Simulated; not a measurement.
**TiCo: trial inputs**

Aim: change settings of a sound input for TiCo at random, sound and unsound, see how each run ends, and step back from each failure until it runs.

Method: DFT PBE, scalar-relativistic, plane waves, PAW for the reference; the trials change it, as their inputs show.

13 further runs of the same task are left out: 1 for a known fault of the program, 3 that didn't finish, 9 set aside as unsound or not needed.

## Step 1: The starting structure

It takes space group Pm-3m (No. 221, cubic). The conventional cell has a = 2.986 Å, b = 2.986 Å, c = 2.986 Å, α = 90.00°, β = 90.00°, γ = 90.00°. Ti (site symmetry m-3m) is surrounded by 8 Co at 2.59 Å. Co (site symmetry m-3m) is surrounded by 8 Ti at 2.59 Å.

Structure file:

```
Ti Co
1.0
     2.98611    0.00000    0.00000
     0.00000    2.98611    0.00000
     0.00000    0.00000    2.98611
Ti Co
1 1
Direct
  0.00000 0.00000 0.00000
  0.50000 0.50000 0.50000
```

The structure comes from the Materials Project (structure only); it is used as listed.

## Step 2: The reference input

input.yaml reads:

```yaml
crystal:
  lattice:
    - [2.98611099, 0.0, 0.0]
    - [0.0, 2.98611099, 0.0]
    - [0.0, 0.0, 2.98611099]
  atoms:
    - { symbol: Ti, position: [0.0, 0.0, 0.0], spin: -1.0 }
    - { symbol: Co, position: [0.5, 0.5, 0.5], spin: 3.0 }
basis:
  ecutwfc: 420
kpoints:
  mp_grid: { grid: [6, 6, 6] }
hamiltonian:
  xc: pbe
scf:
  occupations: { method: gaussian, width: 0.1 }
  lower_state_search: "off"
output:
  forces: true
  stress: true
  eigenvalues: true
  populations: true
magnetization:
  spin_polarized: true
```

It was run beforehand and gave: -3813.3040 eV/atom at zero smearing, pressure -1.88 GPa, largest force 0.000 eV/Å, no gap on the mesh, site moments Ti -0.09, Co +0.54 μB, in 27 SCF cycles and 1.8 s.

The inputs are trials, many of them unsound on purpose. Their numbers show the effect of the settings and aren't properties of the material. Energies are extrapolated to zero smearing. Many trials also carry a cap on SCF cycles, which stays when other changes are undone.

## Step 3: Trial 1

input.yaml reads:

```yaml
crystal:
  lattice:
    - [2.98611099, 0.0, 0.0]
    - [0.0, 2.98611099, 0.0]
    - [0.0, 0.0, 2.98611099]
  atoms:
    - { symbol: Ti, position: [0.0, 0.0, 0.0] }
    - { symbol: Co, position: [0.5, 0.5, 0.5], spin: 0.6 }
basis:
  ecutwfc: 260
kpoints:
  mp_grid: { grid: [2, 2, 2] }
  band_path: { path: [[0, 0, 0], [0.5, 0, 0], [0.5, 0.5, 0.5]], npoints: 8 }
hamiltonian:
  xc: pbe
  pseudopotentials: { kind: nc }
scf:
  occupations: { method: gaussian, width: 0.1 }
  lower_state_search: "off"
output:
  forces: true
  stress: true
  eigenvalues: true
  populations: true
magnetization:
  spin_polarized: true
```

Launch:

```console
dft run input.yaml --threads 1 --pin off --max-ram 1331MiB --backend cpu --events-out ev --progress --plain --runs-dir out
```

Log (excerpt; [...] marks lines left out):

```text
Warning: basis.ecutwfc = 260 eV is below the records' recommended 1306.14654 eV, and the density's cutoff is lower with it unless basis.ecutrho_ratio is high enough to keep the records' density cutoff: compare with a run at a higher cutoff
Warning: RAYON_NUM_THREADS=1 ignored (pool sized by the plan → 1); use --threads N
[...]
Pseudopotentials: kind: nc
Pseudopotential: Ti, nc, valence charge 12, recommended cutoff 1155 eV (normal), Ti.nc.paw
Pseudopotential: Co, nc, valence charge 17, recommended cutoff 1306.14654 eV (normal), Co.nc.paw (PseudoDojo's, or run here from an input of PseudoDojo's: the run reads no file of this project's for it)
Functional definition: PBE
[...]
Crystal: 2 atoms, lattice volume = 26.627 Å³
Basis set: ecut = 260 eV, 251 PW (Γ), exchange–correlation on 32×32×32 points (8 copies of the dense FFT grid, shifted against one another)
Bands: 19, of which v1, the nominal top of the filled ones, is band 15 counted from 1 (14 counted from 0)
Symmetry: 48 space group operations
Space group: Pm-3m (ITA 221), of the structure as read, at distance tolerance 3.0e-5 Å
Magnetic group: BNS 221.92 (UNI 1594), of the structure as read, at distance tolerance 3.0e-5 Å
k-points: 4 of 8
[...]
Starting moments: Σ|m| = 0.6 μB on 1 of 2 sites
[...]
SCF iter   1: F=—  HF=-5564.117162 eV  |F-HF|=—  |Δ(HF+E_count)|=         —  Δρ=7.42e-1 (↑7.42e-1 ↓6.59e-1)  dr2=3.31e2  dr2_m=4.58e-1  M=0.620 μB ∫|m|=0.626 μB  β_m=0.30  ethr=3.10e-3  ⟨swp⟩=5.5  Hψ=784  notcnv=0
[...]
spin-set hold released at iteration 7 (site moments contracting): the magnetisation degrees of freedom join the quasi-Newton model from the next iteration; the mixer history was flushed
[...]
SCF iter  15: F=-5409.308315 eV  HF=-5409.308315 eV  |F-HF|=4.30e-9  |Δ(HF+E_count)|=   2.64e-8  Δρ=3.51e-6 (↑3.13e-6 ↓3.51e-6)  dr2=1.03e-8  dr2_m=4.47e-11  M=0.496 μB ∫|m|=0.510 μB  ethr=3.45e-10  ⟨swp⟩=6.9  Hψ=585  notcnv=0
[...]
NSCF: frozen V_eff on 17 k-points
SCF converged after 15 iterations
Magnetization: 0.4963 μB (14.7482 up, 14.2518 down)
Absolute magnetization: 0.5101 μB (∫|ρ↑−ρ↓|)
Spin contamination: 0.0014 ħ² per cell (⟨S²⟩ above its minimum at these occupations)
Per-site moments (μB) at R_I (Å): [(0.002092830941865877, 1.0667447900422087), (0.4058190338702544, 1.0667447900422087)]
Free energy (F): -5409.308315 eV
[...]
E sigma→0 (E₀):  -5409.301549 eV
Entropy (-TS):   -0.013532 eV (-6.766 meV/atom)
Fermi energy:    19.920541 eV
[...]
--- Forces (eV/Å), atoms counted from 1 ---
  atom   1  Ti    -0.00000000     0.00000000     0.00000000
  atom   2  Co     0.00000000    -0.00000000     0.00000000
[...]
--- Stress (GPa, compression-positive) ---
      106.986870       0.000000       0.000000
       -0.000000     106.986870       0.000000
        0.000000       0.000000     106.986870
  P = ⅓ Tr σ = 106.9869 GPa (1069.869 kbar)
--- Band table (eV; the first three rows and the last of 8) ---
  k-point 0 ↑: bands = ["-132.0296", "-57.9544", "-57.9544", "-57.9544", "-44.1734", "-19.9139", "-19.9139", "-19.9139", "8.6574", "16.1873", "16.1873", "17.5536", "17.5536", "17.5536", "24.5307", "24.5307", "28.1579", "28.1579", "28.1579"]
[...]
--- Löwdin populations: 2 sites ---
  site symbol       q [e]    m [muB]
     0     Ti     10.7666    -0.0250
     1     Co     16.1242     0.3767
  spilling = 0.072730 (of n_electrons = 29.000000)
```

Wall time 0.41 s (1 thread of an x86-64 CPU, shared host); peak memory 0.29 GiB.

The run converges in 15 SCF iterations on 4 irreducible k-points: pressure 107 GPa, no gap on the mesh, cell moment 0.50 μB. It warns that the cutoff lies under the recommended one.

## Step 4: Trial 2

input.yaml reads:

```yaml
crystal:
  lattice:
    - [2.98611099, 0.0, 0.0]
    - [0.0, 2.98611099, 0.0]
    - [0.0, 0.0, 2.98611099]
  atoms:
    - { symbol: Ti, position: [0.0, 0.0, 0.0] }
    - { symbol: Co, position: [0.5, 0.5167441867, 0.5], spin: 0.6 }
basis:
  ecutwfc: 420
kpoints:
  mp_grid: { kspacing: 1.1 }
hamiltonian:
  xc: pbe
  hubbard: { sites: [{ species: Ti, l: d, u_eff: 2.7 }] }
scf:
  occupations: { method: gaussian, width: 0.1 }
  lower_state_search: "off"
output:
  forces: true
  stress: true
  eigenvalues: true
  populations: true
  optics: { e_range: [0, 10], sigma: 0.2 }
magnetization:
  spin_polarized: true
```

Launch:

```console
dft run input.yaml --threads 1 --pin off --max-ram 1331MiB --backend cpu --events-out ev --progress --plain --runs-dir out
```

Log:

```text
Warning: RAYON_NUM_THREADS=1 ignored (pool sized by the plan → 1); use --threads N
Ti: projections on atomic orbitals take those of the free atom [Ne] 3s2 3p6 3d2 4s2, of charge +0.00 (hamiltonian.pseudopotentials.projection_atoms); the dataset's partial waves leave at most 4.1e-7 of an orbital's norm unspanned inside its sphere
Co: projections on atomic orbitals take those of the free atom [Ne] 3s2 3p6 3d7 4s2, of charge +0.00 (hamiltonian.pseudopotentials.projection_atoms); the dataset's partial waves leave at most 1.4e-6 of an orbital's norm unspanned inside its sphere
Engine: dft, x86_64-unknown-linux-gnu
Pseudopotentials: kind: paw
Pseudopotential: Ti, paw, valence charge 12, recommended cutoff 420 eV (normal), Ti.paw
Pseudopotential: Co, paw, valence charge 17, recommended cutoff 420 eV (normal), Co.paw
Functional definition: PBE
  parameter kappa = 0.804
  parameter beta = 0.06672455060314922
  exchange = pbe_x(kappa = kappa, mu = beta*pi^2/3)
  correlation = pbe_c(beta = beta)
Crystal: 2 atoms, lattice volume = 26.627 Å³
Basis set: ecut = 420 eV, 485 PW (Γ), exchange–correlation on 40×40×40 points (8 copies of the dense FFT grid, shifted against one another)
Bands: 19, of which v1, the nominal top of the filled ones, is band 15 counted from 1 (14 counted from 0)
Symmetry: 8 space group operations
Space group: P4mm (ITA 99), of the structure as read, at distance tolerance 3.0e-5 Å
Magnetic group: BNS 99.163 (UNI 823), of the structure as read, at distance tolerance 3.0e-5 Å
k-points: 6 of 8
Non-local potential: Ti, projectors of the file, l = 0: 3, l = 1: 2, l = 2: 3, l = 3: 1
Non-local potential: Co, projectors of the file, l = 0: 3, l = 1: 2, l = 2: 3, l = 3: 1
PAW form: soft (Blöchl's): semilocal exchange-correlation on the pseudo side does not see the compensation charge
PAW one-centre angular grid: Ti, 590 points (default); XC on 64 Gauss nodes
PAW one-centre angular grid: Co, 590 points (default); XC on 64 Gauss nodes
Initial density: superposition of atomic densities (chi_scale 0.1, normalization cell)
Starting moments: Σ|m| = 0.6 μB on 1 of 2 sites
Initial wavefunctions: pseudopotential atomic-orbital guess
Functional: x = pbe(κ = 0.804, μ = 0.2195149727645171), c = pbe(β = 0.06672455060314922)
SCF iter   1: F=—  HF=-7624.851962 eV  |F-HF|=—  |Δ(HF+E_count)|=         —  Δρ=1.89e-1 (↑1.36e-1 ↓1.89e-1)  dr2=2.83e1  dr2_m=2.11e-1  M=0.250 μB ∫|m|=0.263 μB  β_m=0.30  ethr=3.10e-3  ⟨swp⟩=3.8  Hψ=878  notcnv=0
preconditioner: auto → none  [insulator: Δε(μ)=0.280 eV  Ē_g=5.408 eV  σ=0.100 eV  W_gap=0.66  n_scr=6 (ndim 8)  ℏωp=25.9 eV  f_vac=0.000  D(μ)=1.93/eV (n_scr^D=18)  ε∞_Penn≈24.0]
SCF iter   2: F=—  HF=-7649.872373 eV  |F-HF|=—  |Δ(HF+E_count)|=    2.50e1  Δρ=7.38e-1 (↑7.38e-1 ↓6.74e-1)  dr2=5.11e2  dr2_m=3.29e-1  M=0.071 μB ∫|m|=0.152 μB  β_m=0.30  ethr=3.10e-3  ⟨swp⟩=3.7  Hψ=606  notcnv=0  defer=4
SCF iter   3: F=—  HF=-7622.502129 eV  |F-HF|=—  |Δ(HF+E_count)|=    2.74e1  Δρ=2.67e-2 (↑2.10e-2 ↓2.67e-2)  dr2=5.79e-1  dr2_m=7.00e-3  M=0.449 μB ∫|m|=0.452 μB  β_m=1.00  ethr=3.10e-3  ⟨swp⟩=3.3  Hψ=644  notcnv=0  defer=2
SCF iter   4: F=—  HF=-7622.548890 eV  |F-HF|=—  |Δ(HF+E_count)|=   4.68e-2  Δρ=2.67e-2 (↑2.67e-2 ↓2.08e-2)  dr2=6.20e-1  dr2_m=1.54e-2  M=0.543 μB ∫|m|=0.547 μB  β_m=1.00  ethr=2.00e-3  ⟨swp⟩=2.0  Hψ=345  notcnv=0  defer=2
SCF iter   5: F=—  HF=-7622.527776 eV  |F-HF|=—  |Δ(HF+E_count)|=   2.11e-2  Δρ=3.23e-2 (↑1.65e-2 ↓3.23e-2)  dr2=1.30e-1  dr2_m=1.05e-1  M=0.877 μB ∫|m|=0.879 μB  β_m=1.00  ethr=2.00e-3  ⟨swp⟩=2.0  Hψ=267  notcnv=0  defer=2
SCF iter   6: F=—  HF=-7622.580165 eV  |F-HF|=—  |Δ(HF+E_count)|=   5.24e-2  Δρ=4.85e-2 (↑3.67e-2 ↓4.85e-2)  dr2=2.10e-1  dr2_m=4.14e-1  M=1.304 μB ∫|m|=1.309 μB  β_m=1.00  ethr=4.47e-4  ⟨swp⟩=2.2  Hψ=478  notcnv=0  defer=2
SCF iter   7: F=—  HF=-7622.600584 eV  |F-HF|=—  |Δ(HF+E_count)|=   2.04e-2  Δρ=4.74e-2 (↑1.20e-2 ↓4.74e-2)  dr2=3.57e-1  dr2_m=1.91e-1  M=1.740 μB ∫|m|=1.747 μB  β_m=1.00  ethr=4.47e-4  ⟨swp⟩=2.0  Hψ=418  notcnv=0  defer=2
SCF iter   8: F=—  HF=-7622.651026 eV  |F-HF|=—  |Δ(HF+E_count)|=   5.04e-2  Δρ=1.31e-2 (↑7.42e-3 ↓1.31e-2)  dr2=8.51e-2  dr2_m=2.74e-3  M=1.750 μB ∫|m|=1.766 μB  β_m=1.00  ethr=4.47e-4  ⟨swp⟩=1.8  Hψ=318  notcnv=0  defer=2
SCF iter   9: F=—  HF=-7622.747701 eV  |F-HF|=—  |Δ(HF+E_count)|=   9.67e-2  Δρ=5.21e-3 (↑3.61e-3 ↓5.21e-3)  dr2=9.39e-3  dr2_m=1.08e-3  M=1.750 μB ∫|m|=1.770 μB  β_m=0.30  ethr=2.94e-4  ⟨swp⟩=2.0  Hψ=321  notcnv=0  defer=2
Mixer restart at iter 9: flushing history
spin-set hold released at iteration 9 (site moments contracting): the magnetisation degrees of freedom join the quasi-Newton model from the next iteration; the mixer history was flushed
[... 3 lines left out ...]
SCF iter  13: F=—  HF=-7622.875701 eV  |F-HF|=—  |Δ(HF+E_count)|=   1.86e-3  Δρ=2.75e-3 (↑2.30e-3 ↓2.75e-3)  dr2=6.44e-5  dr2_m=1.55e-3  M=1.750 μB ∫|m|=1.800 μB  β_m=0.65  ethr=6.48e-6  ⟨swp⟩=2.3  Hψ=378  notcnv=0  defer=5
SCF iter  14: F=—  HF=-7622.876154 eV  |F-HF|=—  |Δ(HF+E_count)|=   4.53e-4  Δρ=2.48e-4 (↑1.46e-4 ↓2.48e-4)  dr2=3.57e-5  dr2_m=1.92e-6  M=1.750 μB ∫|m|=1.805 μB  β_m=0.81  ethr=2.22e-7  ⟨swp⟩=2.0  Hψ=398  notcnv=0  defer=5
SCF iter  15: F=—  HF=-7622.876161 eV  |F-HF|=—  |Δ(HF+E_count)|=   6.93e-6  Δρ=7.26e-5 (↑6.05e-5 ↓7.26e-5)  dr2=3.37e-6  dr2_m=2.28e-7  M=1.750 μB ∫|m|=1.805 μB  β_m=0.80  ethr=1.23e-7  ⟨swp⟩=1.8  Hψ=253  notcnv=0  defer=5
SCF iter  16: F=—  HF=-7622.876160 eV  |F-HF|=—  |Δ(HF+E_count)|=   4.91e-7  Δρ=4.87e-5 (↑4.87e-5 ↓2.15e-5)  dr2=1.50e-6  dr2_m=1.61e-7  M=1.750 μB ∫|m|=1.805 μB  β_m=0.64  ethr=1.16e-8  ⟨swp⟩=2.0  Hψ=290  notcnv=0  defer=5
SCF iter  17: F=—  HF=-7622.876155 eV  |F-HF|=—  |Δ(HF+E_count)|=   4.91e-6  Δρ=8.19e-6 (↑8.19e-6 ↓5.86e-6)  dr2=3.03e-8  dr2_m=4.27e-9  M=1.750 μB ∫|m|=1.805 μB  β_m=0.74  ethr=5.17e-9  ⟨swp⟩=1.8  Hψ=251  notcnv=0  defer=5
SCF iter  18: F=—  HF=-7622.876155 eV  |F-HF|=—  |Δ(HF+E_count)|=   7.18e-9  Δρ=2.73e-6 (↑2.73e-6 ↓9.54e-7)  dr2=2.45e-9  dr2_m=7.02e-10  M=1.750 μB ∫|m|=1.805 μB  β_m=0.79  ethr=1.05e-10  ⟨swp⟩=2.2  Hψ=288  notcnv=0  defer=5
SCF iter  19: F=—  HF=-7622.876155 eV  |F-HF|=—  |Δ(HF+E_count)|=  9.06e-10  Δρ=1.28e-6 (↑1.28e-6 ↓5.33e-7)  dr2=7.50e-10  dr2_m=1.18e-10  M=1.750 μB ∫|m|=1.805 μB  β_m=0.75  ethr=8.46e-12  ⟨swp⟩=2.2  Hψ=303  notcnv=0  defer=5
SCF iter  20: F=—  HF=-7622.876155 eV  |F-HF|=—  |Δ(HF+E_count)|=  6.09e-11  Δρ=6.42e-7 (↑6.42e-7 ↓1.88e-7)  dr2=1.60e-10  dr2_m=3.16e-11  M=1.750 μB ∫|m|=1.805 μB  β_m=0.71  ethr=2.59e-12  ⟨swp⟩=2.3  Hψ=311  notcnv=0  defer=5
SCF iter  21: F=—  HF=-7622.876155 eV  |F-HF|=—  |Δ(HF+E_count)|=  2.82e-11  Δρ=3.07e-7 (↑3.07e-7 ↓1.36e-7)  dr2=4.35e-11  dr2_m=7.67e-12  M=1.750 μB ∫|m|=1.805 μB  β_m=0.66  ethr=1.00e-12  ⟨swp⟩=2.0  Hψ=287  notcnv=0  defer=5
SCF iter  22: F=-7622.876155 eV  HF=-7622.876155 eV  |F-HF|=1.82e-12  |Δ(HF+E_count)|=  7.28e-12  Δρ=1.46e-7 (↑1.46e-7 ↓5.24e-8)  dr2=7.93e-12  dr2_m=1.68e-12  M=1.750 μB ∫|m|=1.805 μB  ethr=1.00e-12  ⟨swp⟩=5.8  Hψ=986  notcnv=0
the search or the solves at the SCF's close seem to have found levels that the self-consistency loop had missed (the run counts 1). By its estimate they hold under 1e-12 electrons; where the run keeps them, the occupations were computed again with them
SCF 1 converged in 22 iterations: F = -7622.876155 eV  dr2 = 7.93e-12
Optics k sum: 0 of 6 k-points
[...]
output.optics: the value at zero energy is not bounded in the bands left out along some axis (where bound_at_0 reads limited_by_mesh_spread, more bands or a denser mesh bound it). In full: what the bands over the 19 summed would add to eps1, eps2 and the energy-loss function is held between a lower and an upper bound (two linear solves a band). eps1, eps2 and their loss function (loss_summed_bands) are given on every row as the summed bands alone make them. Along an axis, on a row where the two bounds hold the loss function to about 1 % of the greater of itself and 0.5 % of |1/eps|, its cell (loss_completed) is given, with the completed eps1 and eps2 that it is formed of (a cell that is left empty reads nan in the table and null in the record). The two bounds hold it so along every axis on 24 of the 143 rows up to 1.430 eV; on the other 119, the lowest at 0.250 eV, those cells are left empty along some axis. On the 857 rows over 1.430 eV nothing is bounded, since the transitions into the bands left out begin about there (or, of a sum inside the cells of its k-points, the levels that a coarse mesh gives there end: a denser output.optics.nscf_kmesh lifts that): those cells are left empty. Raising scf.n_extra_bands sums more bands, as far as basis.ecutwfc holds them, which as a rule lifts that energy. The run works to bound the value at zero energy: higher rows may be left empty with no warning. On files, output.optics.bands at auto or at an energy has it work for them. perfect_screening_sum, loss_f_sum_n_eff and, beside carriers, perfect_screening_limit are those of loss_summed_bands: over the bounded function the two sums would run over rows that are not all bounded, and lack what the bands left out lay past the top of the energy grid. Bounded is said of the bands left out alone, which are those that the basis at basis.ecutwfc holds: it says nothing of that cutoff, of the k-point mesh, of what the sum inside its cells errs by (eps2_relative_error), of the factors of all_electron_strengths, nor of how far the SCF is converged. The bands left out are taken at the k-points, and what their mean over the points' cells stands off that by is in neither bound: the run's estimate of it, with an estimate of how far a sum at those points overshoots, is 0.46 % of |eps| at the most among the values given. A row's test counts it in where it reaches half of the share left out; where the mean stood off by over 0.5 % the points' spread read 0.1 to 3 times that
SCF converged after 22 iterations
Magnetization: 1.7500 μB (15.3750 up, 13.6250 down)
Absolute magnetization: 1.8174 μB (∫|ρ↑−ρ↓|, with the PAW one-centre terms)
Spin contamination: 0.0237 ħ² per cell (⟨S²⟩ above its minimum at these occupations)
Per-site moments (μB) at R_I (Å): [(-0.010732774077503072, 1.0549713575911261), (1.4990950788968174, 1.0549713575911261)]
Free energy (F): -7622.876155 eV
Harris-Foulkes:  -7622.876155 eV  (|F-HF|=1.82e-12)
Internal energy: -7622.855082 eV  (E = F + TS)
E sigma→0 (E₀):  -7622.865619 eV
Entropy (-TS):   -0.021073 eV (-10.536 meV/atom)
Fermi energy:    17.005505 eV
--- Per-component energies (eV) ---
  E_band       = -395.239737
  E_kinetic    = 731.133359
  E_local      = -3897.570982  (includes V_loc(G=0)·N_el)
  E_nonlocal   = 465.692914
  E_hartree    = 1649.806320
  E_xc         = -257.455970
  E_vxc        = -328.434517  (∫ρ·V_xc dr)
  E_hubbard    = 2.817198  (on-site DFT+U / exact-exchange correction)
  E_vhub       = 1.576366  (the Hubbard potential's part of the band-sum identity)
  E_paw        = -2566.805826  (= ΣΔE_a)
  E_vpaw       = -667.249749  (= ΣTr[D̂ρ^β])
  E_aug_tail   = 0.000178  (compensation charges beyond the density's cutoff)
  E_ewald      = -3750.472273
  E_smearing   = -0.021073  (= −TS)
  E_closure    = -0.000000  (closes the sum)
  Σ components = -7622.876155   (vs F -7622.876155, Δ=0.00e0)
--- Forces (eV/Å), atoms counted from 1 ---
  atom   1  Ti     0.00000000     0.28507803     0.00000000
  atom   2  Co     0.00000000    -0.28507749     0.00000000
  max |Σ_I F_I| component: 5.40e-7 eV/Å
--- Stress (GPa, compression-positive) ---
        7.054300       0.000000       0.000000
        0.000000       7.312452       0.000000
        0.000000       0.000000       7.054300
  P = ⅓ Tr σ = 7.1404 GPa (71.404 kbar)
--- Band table (eV; the first three rows and the last of 12) ---
  k-point 0 ↑: bands = ["-78.8024", "-42.0987", "-42.0932", "-42.0932", "-40.3622", "-16.4734", "-16.4734", "-16.4700", "8.7103", "12.4940", "12.5006", "15.0760", "15.0788", "15.0788", "17.4775", "17.4920", "20.0020", "20.0020", "20.0045"]
  k-point 1 ↑: bands = ["-78.8009", "-42.1271", "-42.0956", "-42.0902", "-40.3124", "-16.7805", "-16.4514", "-16.4478", "12.1321", "12.8775", "13.4740", "14.8851", "14.9041", "15.4012", "15.9832", "16.4171", "17.9469", "17.9569", "19.5939"]
  k-point 2 ↑: bands = ["-78.8009", "-42.1323", "-42.0902", "-42.0902", "-40.3126", "-16.7768", "-16.4513", "-16.4513", "12.1340", "12.8750", "13.4742", "14.9033", "14.9033", "15.4071", "15.9747", "16.3997", "17.9466", "17.9466", "19.5868"]
  k-point 5 ↓: bands = ["-77.1506", "-40.5011", "-40.4958", "-40.4958", "-40.2943", "-16.7291", "-16.7291", "-16.7229", "14.7650", "14.7650", "14.7790", "15.2808", "15.3119", "15.3119", "17.5932", "17.6001", "20.2012", "20.2068", "24.0407"]
Occupation matrices written to <dir>
--- Löwdin populations: 2 sites ---
  site symbol       q [e]    m [muB]
     0     Ti     11.6801    -0.0688
     1     Co     16.8007     1.4527
  spilling = 0.017905 (of n_electrons = 29.000000)
```

It took 9.4 s on 1 thread of an x86-64 CPU, shared host; peak memory 0.53 GiB.

The run converges in 22 SCF iterations on 6 irreducible k-points: pressure 7.14 GPa, largest force 0.285 eV/Å, no gap on the mesh, cell moment 1.75 μB. It warns that the count of filled bands differs between k-points. Under a U the state reached may not be the lowest.

(Continued in part 2 of 2.)
